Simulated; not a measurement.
# HfTa (Cmmm): single point from a Python script

What energy and properties does HfTa (Cmmm) have at the given structure? The task is a single point, for HfTa (Cmmm).

All numbers are computed with an electronic-structure code, driven from Python. Level of theory: DFT PBE, plane waves, PAW.

## 1. Starting point

Symmetry: Cmmm, No. 65, orthorhombic system. The conventional cell has a = 3.425 Å, b = 4.799 Å, c = 4.848 Å, α = 90.00°, β = 90.00°, γ = 90.00°. Hf (site symmetry mmm) has 4 Hf at 2.95 Å and 4 Ta at 2.97 Å as nearest neighbours. Ta (site symmetry mmm) has 4 Ta at 2.95 Å and 4 Hf at 2.97 Å as nearest neighbours.

The script holds or builds the structure itself.

## 2. The script

hfta_scf.py

```python
"""SCF run for HfTa."""

from pathlib import Path

import dft as az
import matplotlib.pyplot as plt
import numpy as np
from pymatgen.core import Structure
from scipy.ndimage import map_coordinates

system = (
    az.Lattice.from_parameters(3.42549, 4.7992, 4.84755, alpha=90, beta=90, gamma=90)
    .space_group(65, hermann_mauguin="Cmmm")
    .atom("Hf", (0.0, 0.0, 0.0))
    .atom("Ta", (0.5, 0.0, 0.5))
    .primitive()
)

# the calculation
calculation = (
    system.calculation()
    .functional("pbe")
    .kpoints(density=3.4)
    .occupations("Fermi-Dirac", width=0.1)
    .density_of_states(energy_step=0.2, nscf_kmesh_spacing=0.24)
    .band_table()
    .potential_components()
    .density()
)
result = calculation.run()
summary = result.report

print("%-22s %14.5f eV" % ("F = E - TS", summary["free_energy_ev"]))
print("%-22s %14.5f eV" % ("E", summary["internal_energy_ev"]))
print("%-22s %14.5f eV" % ("Harris-Foulkes", summary["harris_foulkes_ev"]))
print("%-22s %14.5f eV" % ("Fermi level", summary["fermi_energy_ev"]))

dos = result.density_of_states()
energy = np.asarray(dos.energies_ev) - dos.fermi_ev
top = min(levels[-1] for levels in summary["eigenvalues_ev"]) - dos.fermi_ev  # the computed bands end here
fig, ax = plt.subplots(figsize=(5, 3.2))
for spin, channel in enumerate(dos.channels):
    ax.plot(energy, (-1) ** spin * np.asarray(channel.g_bin_mean_per_ev), lw=1)
ax.axvline(0, color="k", ls=":")
ax.set(xlim=(-10, min(8, top)), xlabel="E - E_F (eV)", ylabel="states/eV", title="HfTa")
fig.tight_layout()
fig.savefig("dos.png", dpi=100)
print("states below E_F:", round(float(np.interp(0.0, energy, dos.spin_summed_integrated)), 3))

folder = Path(result.write_results("parts"))
text = (folder / "v_comp_z.tsv").read_text().splitlines()
rows = np.array([line.split() for line in text if not line.startswith("#")], dtype=float)
print(text[0])
print(np.array2string(rows[:: max(len(rows) // 12, 1)], precision=3, suppress_small=True))

print(len(summary["kpoints_frac"]), "irreducible k-points (fractions, weight)")
for k, weight in list(zip(summary["kpoints_frac"], summary["kweights"]))[:8]:
    print("  {:8.4f} {:8.4f} {:8.4f}".format(*k), f"{weight:10.6f}")

final = Structure(result.lattice.cell_ang, [s.symbol for s in result.lattice.sites], [s.position_frac for s in result.lattice.sites])
# smooth valence density along the shortest bond of atom 0
rho = result.density()
total = sum(channel.density_e_per_ang3 for channel in rho.channels[:2])
grid_cell = np.asarray(rho.fft_grid_basis) @ result.lattice.cell_ang
partner = min(final.get_neighbors(final[0], 5.0), key=lambda n: n.nn_distance)
line = np.linspace(final[0].coords, partner.coords, 9)
points = (line @ np.linalg.inv(grid_cell)) * rho.dims
values = map_coordinates(total, points.T, order=3, mode="grid-wrap")
print(f"from {final[0].specie} to {partner.specie}, {partner.nn_distance:.3f} A")
for t, value in zip(np.linspace(0, partner.nn_distance, 9), values):
    print(f"{t:7.3f} A  {value:9.4f} e/A^3")

edges = summary.get("band_edges_ev")
if edges:
    print(f"band edges on the mesh: {edges[0]:.3f} and {edges[1]:.3f} eV, gap {edges[1] - edges[0]:.3f} eV")
else:
    print("no band edges reported (a metal, or a gap too narrow for this smearing); Fermi level", round(summary["fermi_energy_ev"], 3), "eV")
```

## 3. Running it

Run with:

```sh
$ python hfta_scf.py
```

Output:

```text
DeckWarning: basis.ecutwfc = 420 eV, auto-derived from the records' recommended cutoffs: set by Hf (normal level)
F = E - TS               -25653.34178 eV
E                        -25653.23483 eV
Harris-Foulkes           -25653.34178 eV
Fermi level                  19.41870 eV
states below E_F: 38.92
# z_ang	v_loc[eV]	v_h[eV]	v_xc[eV]
[[  0.    -93.152  98.132 -15.085]
 [  0.404 -60.885  68.382 -13.263]
 [  0.808   0.148  14.701 -10.726]
 [  1.212  43.348 -24.814  -9.922]
 [  1.616  57.686 -42.748 -10.923]
 [  2.02   50.169 -43.758 -13.58 ]
 [  2.424  42.821 -41.66  -14.828]
 [  2.828  50.169 -43.758 -13.58 ]
 [  3.232  57.686 -42.748 -10.923]
 [  3.636  43.348 -24.814  -9.922]
 [  4.04    0.148  14.701 -10.726]
 [  4.444 -60.885  68.382 -13.263]]
63 irreducible k-points (fractions, weight)
    0.0000   0.0000   0.0000   0.003125
    0.0000   0.0000   0.2000   0.006250
    0.0000   0.0000   0.4000   0.006250
    0.0000   0.1250   0.0000   0.012500
    0.0000   0.1250   0.2000   0.025000
    0.0000   0.1250   0.4000   0.025000
    0.0000   0.2500   0.0000   0.012500
    0.0000   0.2500   0.2000   0.025000
from Hf to Hf, 2.948 A
  0.000 A    35.5465 e/A^3
  0.369 A    19.7549 e/A^3
  0.737 A     3.5259 e/A^3
  1.106 A     0.4189 e/A^3
  1.474 A     0.2224 e/A^3
  1.843 A     0.4189 e/A^3
  2.211 A     3.5259 e/A^3
  2.580 A    19.7549 e/A^3
  2.948 A    35.5465 e/A^3
no band edges reported (a metal, or a gap too narrow for this smearing); Fermi level 19.419 eV
```

(Warnings from the package without file and line.)

Wall time 5.1 s (1 thread of Arm Neoverse V2, shared host); peak memory 0.48 GiB.

Lines on the test bed's own set-up are left out of the output.

## 4. What the engine kept of the run

From the engine's report, whether the script printed it or not:

| item | value |
| --- | --- |
| SCF cycles in all | 7 |
| k-points solved | 63 |
| plane waves | 769 |
| bands | 24 |
| valence electrons | 39 |
| free energy (eV) | -25653.34178 |
| Fermi level (eV) | 19.419 |

## 5. Density of states

From dos.tsv among the run's results, states per cell in windows of 2 eV from the Fermi level (on a coarse mesh the curve is spiky, and it ends where the bands solved end):

| from | to | states |
| --- | --- | --- |
| -10 | -8 | 0.00 |
| -8 | -6 | 0.15 |
| -6 | -4 | 0.73 |
| -4 | -2 | 3.13 |
| -2 | 0 | 4.73 |
| 0 | 2 | 3.19 |
| 2 | 4 | 3.57 |
| 4 | 6 | 2.48 |
| 6 | 8 | 0.01 |

## 6. Again, from the shell

Run from a file, the same calculation prints its log.

input.yaml

```yaml
crystal:
  lattice: { a: 3.42549, b: 4.7992, c: 4.84755, alpha: 90.0, beta: 90.0, gamma: 90.0 }
  space_group: 65
  setting: { hermann_mauguin: Cmmm }
  atoms:
    - { symbol: Hf, position: [0.0, 0.0, 0.0] }
    - { symbol: Ta, position: [0.5, 0.0, 0.5] }
  reduce_to_primitive: true
kpoints:
  mp_grid: { kspacing: 0.2941176470588 }
hamiltonian:
  xc: pbe
scf:
  occupations: { method: fermi_dirac, width: 0.1 }
output:
  write_density: true
  write_potential_components: true
  dos: { de: 0.2, nscf_kmesh: { kspacing: 0.24 } }
  eigenvalues: true
```

Run with:

```sh
$ dft run input.yaml --threads 1 --pin off --max-ram 3072MiB --backend cpu --events-out ev --progress --plain --runs-dir out
```

Output:

```text
Warning: RAYON_NUM_THREADS=1 ignored (pool sized by the plan → 1); use --threads N
crystal.space_group: 65 is read as Cmmm: the typed cell holds Hf2Ta2 (Hf 2a, Ta 2c). Least distances (Å): Hf–Hf 2.948, Hf–Ta 2.968, Ta–Ta 2.948
crystal.space_group generates its sites in this order, which a site index counts, at these fractional coordinates of the primitive cell where crystal.reduce_to_primitive is true, and else of the cell that is read (crystal.supercell repeats the list replica by replica, and crystal.defects acts on that): 0: Hf [0.000000, 0.000000, 0.000000]; 1: Ta [0.500000, 0.500000, 0.500000];
Engine: dft, aarch64-unknown-linux-gnu
Pseudopotentials: kind: paw
Pseudopotential: Hf, paw, valence charge 26, recommended cutoff 420 eV (normal), Hf.paw
Pseudopotential: Ta, paw, valence charge 13, recommended cutoff 420 eV (normal), Ta.paw
Functional definition: PBE
  parameter kappa = 0.804
  parameter beta = 0.06672455060314922
  exchange = pbe_x(kappa = kappa, mu = beta*pi^2/3)
  correlation = pbe_c(beta = beta)
Crystal: 2 atoms, lattice volume = 39.846 Å³
Basis set: ecut = 420 eV, 769 PW (Γ)
Bands: 24, of which v1, the nominal top of the filled ones, is band 20 counted from 1 (19 counted from 0)
Symmetry: 8 space group operations
Space group: Cmmm (ITA 65), of the structure as read, at distance tolerance 3.4e-5 Å
k-points: 63 of 320
Non-local potential: Hf, projectors of the file, l = 0: 3, l = 1: 2, l = 2: 2, l = 3: 3
Non-local potential: Ta, projectors of the file, l = 0: 3, l = 1: 2, l = 2: 2, l = 3: 1
PAW form: soft (Blöchl's): semilocal exchange-correlation on the pseudo side does not see the compensation charge
PAW one-centre angular grid: Hf, 590 points (default); XC on 64 Gauss nodes
PAW one-centre angular grid: Ta, 590 points (default); XC on 64 Gauss nodes
Initial density: superposition of atomic densities (neutral atoms: chi_scale 0, normalization atom), corrected by the library's trained network
Initial wavefunctions: pseudopotential atomic-orbital guess
Functional: x = pbe(κ = 0.804, μ = 0.2195149727645171), c = pbe(β = 0.06672455060314922)
SCF iter   1: F=—  HF=-25653.344916 eV  |F-HF|=—  |Δ(HF+E_count)|=         —  Δρ=4.84e-3  dr2=3.46e-2  ethr=1.77e-3  ⟨swp⟩=5.3  Hψ=6351  notcnv=0
preconditioner: auto → Kerker (q_TF=auto, 2.719 Å⁻¹)  [metal: Δε(μ)=0.021 eV  Ē_g=18.538 eV  σ=0.100 eV  W_gap=0.05  n_scr=18 (ndim 8)  ℏωp=34.8 eV  f_vac=0.000  D(μ)=3.28/eV (n_scr^D=36)]
SCF iter   2: F=—  HF=-25653.342030 eV  |F-HF|=—  |Δ(HF+E_count)|=   2.89e-3  Δρ=1.49e-3  dr2=1.38e-3  ethr=8.87e-5  ⟨swp⟩=1.0  Hψ=2019  notcnv=0
SCF iter   3: F=—  HF=-25653.341830 eV  |F-HF|=—  |Δ(HF+E_count)|=   2.00e-4  Δρ=7.74e-4  dr2=2.08e-4  ethr=3.54e-6  ⟨swp⟩=2.0  Hψ=2037  notcnv=0
SCF iter   4: F=—  HF=-25653.341793 eV  |F-HF|=—  |Δ(HF+E_count)|=   3.66e-5  Δρ=4.17e-4  dr2=7.75e-5  ethr=5.33e-7  ⟨swp⟩=2.0  Hψ=2400  notcnv=0
SCF iter   5: F=—  HF=-25653.341778 eV  |F-HF|=—  |Δ(HF+E_count)|=   1.54e-5  Δρ=1.45e-4  dr2=1.09e-5  ethr=1.99e-7  ⟨swp⟩=3.0  Hψ=2758  notcnv=0
SCF iter   6: F=—  HF=-25653.341775 eV  |F-HF|=—  |Δ(HF+E_count)|=   2.56e-6  Δρ=2.50e-5  dr2=3.50e-7  ethr=2.79e-8  ⟨swp⟩=2.0  Hψ=1789  notcnv=0
SCF iter   7: F=-25653.341775 eV  HF=-25653.341775 eV  |F-HF|=1.28e-8  |Δ(HF+E_count)|=   1.20e-7  Δρ=5.01e-6  dr2=1.18e-8  ethr=2.56e-10  ⟨swp⟩=4.2  Hψ=4976  notcnv=0
SCF 1 converged in 7 iterations: F = -25653.341775 eV  dr2 = 1.18e-8
NSCF: frozen V_eff on 124 k-points
SCF converged after 7 iterations
Free energy (F): -25653.341775 eV
Harris-Foulkes:  -25653.341775 eV  (|F-HF|=1.28e-8)
Internal energy: -25653.234830 eV  (E = F + TS)
E sigma→0 (E₀):  -25653.288303 eV
Entropy (-TS):   -0.106945 eV (-53.472 meV/atom)
Fermi energy:    19.418701 eV
--- Per-component energies (eV) ---
  E_band       = -55.025310
  E_kinetic    = 791.541577
  E_local      = -6098.770950  (includes V_loc(G=0)·N_el)
  E_nonlocal   = -1229.496382
  E_hartree    = 2822.249321
  E_xc         = -518.861894
  E_vxc        = -470.674628  (∫ρ·V_xc dr)
  E_paw        = -15324.818542  (= ΣΔE_a)
  E_vpaw       = 1307.877253  (= ΣTr[D̂ρ^β])
  E_aug_tail   = 0.000144  (compensation charges beyond the density's cutoff)
  E_ewald      = -6095.078104
  E_smearing   = -0.106945  (= −TS)
  E_closure    = 0.000000  (closes the sum)
  Σ components = -25653.341775   (vs F -25653.341775, Δ=0.00e0)
--- Band table (eV; the first three rows and the last of 63) ---
  k-point 0: bands = ["-47.8491", "-41.7983", "-14.4902", "-14.1063", "-13.9285", "-10.4568", "-10.1596", "-10.0174", "8.2024", "8.2504", "8.2629", "8.2951", "8.3019", "8.3112", "8.3164", "11.9526", "15.5394", "18.2888", "20.5464", "20.5644", "20.5764", "20.7306", "23.0686", "23.2049"]
  k-point 1: bands = ["-47.8491", "-41.7985", "-14.4744", "-14.1048", "-13.9285", "-10.4858", "-10.1628", "-10.0174", "8.2022", "8.2500", "8.2621", "8.2939", "8.3013", "8.3114", "8.3153", "12.3526", "15.4259", "18.4360", "19.9658", "20.3013", "20.5154", "20.9470", "22.9200", "23.1832"]
  k-point 2: bands = ["-47.8489", "-41.7988", "-14.4485", "-14.1023", "-13.9285", "-10.5331", "-10.1681", "-10.0173", "8.2018", "8.2493", "8.2608", "8.2920", "8.3002", "8.3116", "8.3138", "13.4202", "14.7221", "18.7949", "19.3288", "19.7920", "20.1094", "21.9843", "22.6431", "23.1518"]
  k-point 62: bands = ["-47.7810", "-41.6958", "-14.6712", "-14.4176", "-14.3127", "-11.0383", "-10.5984", "-10.3380", "8.2046", "8.2533", "8.2578", "8.2955", "8.2959", "8.3099", "8.3099", "16.6585", "16.9424", "17.3209", "18.5993", "19.8766", "21.0904", "21.8811", "22.1622", "25.9302"]
```

Run time: 4 s. Hardware: 1 thread of Arm Neoverse V2, shared host; peak memory 0.33 GiB.

Script and command line differ by 0.000 meV in the energy.

## 7. Outcome

```
       quantity                                 value
    free energy  -25653.3418 eV (-12826.6709 eV/atom)
gap on the mesh                                  none
```

**Reading.** The mesh shows no gap. Caveats:
- The run is spin-unpolarised.
- The count of states below the Fermi level is interpolated on the energy grid.
- The mesh is modest for a metal, so energies can be off by several to tens of meV an atom and pressures by half a GPa or more; differences at equal mesh fare better.
- Only differences from the Fermi energy are physical; the zero of the scale is a convention.
- The fields are valence quantities on the plane-wave grid; their values near the nuclei depend on the potentials.
- This cell is a computed structure, which may not be the phase found in nature.
- Gaps and levels are Kohn-Sham values on a finite set of k-points, without spin-orbit coupling.
- The computed bands are complete only to about 2.6 eV above the Fermi level; beyond that the density of states is undercounted.
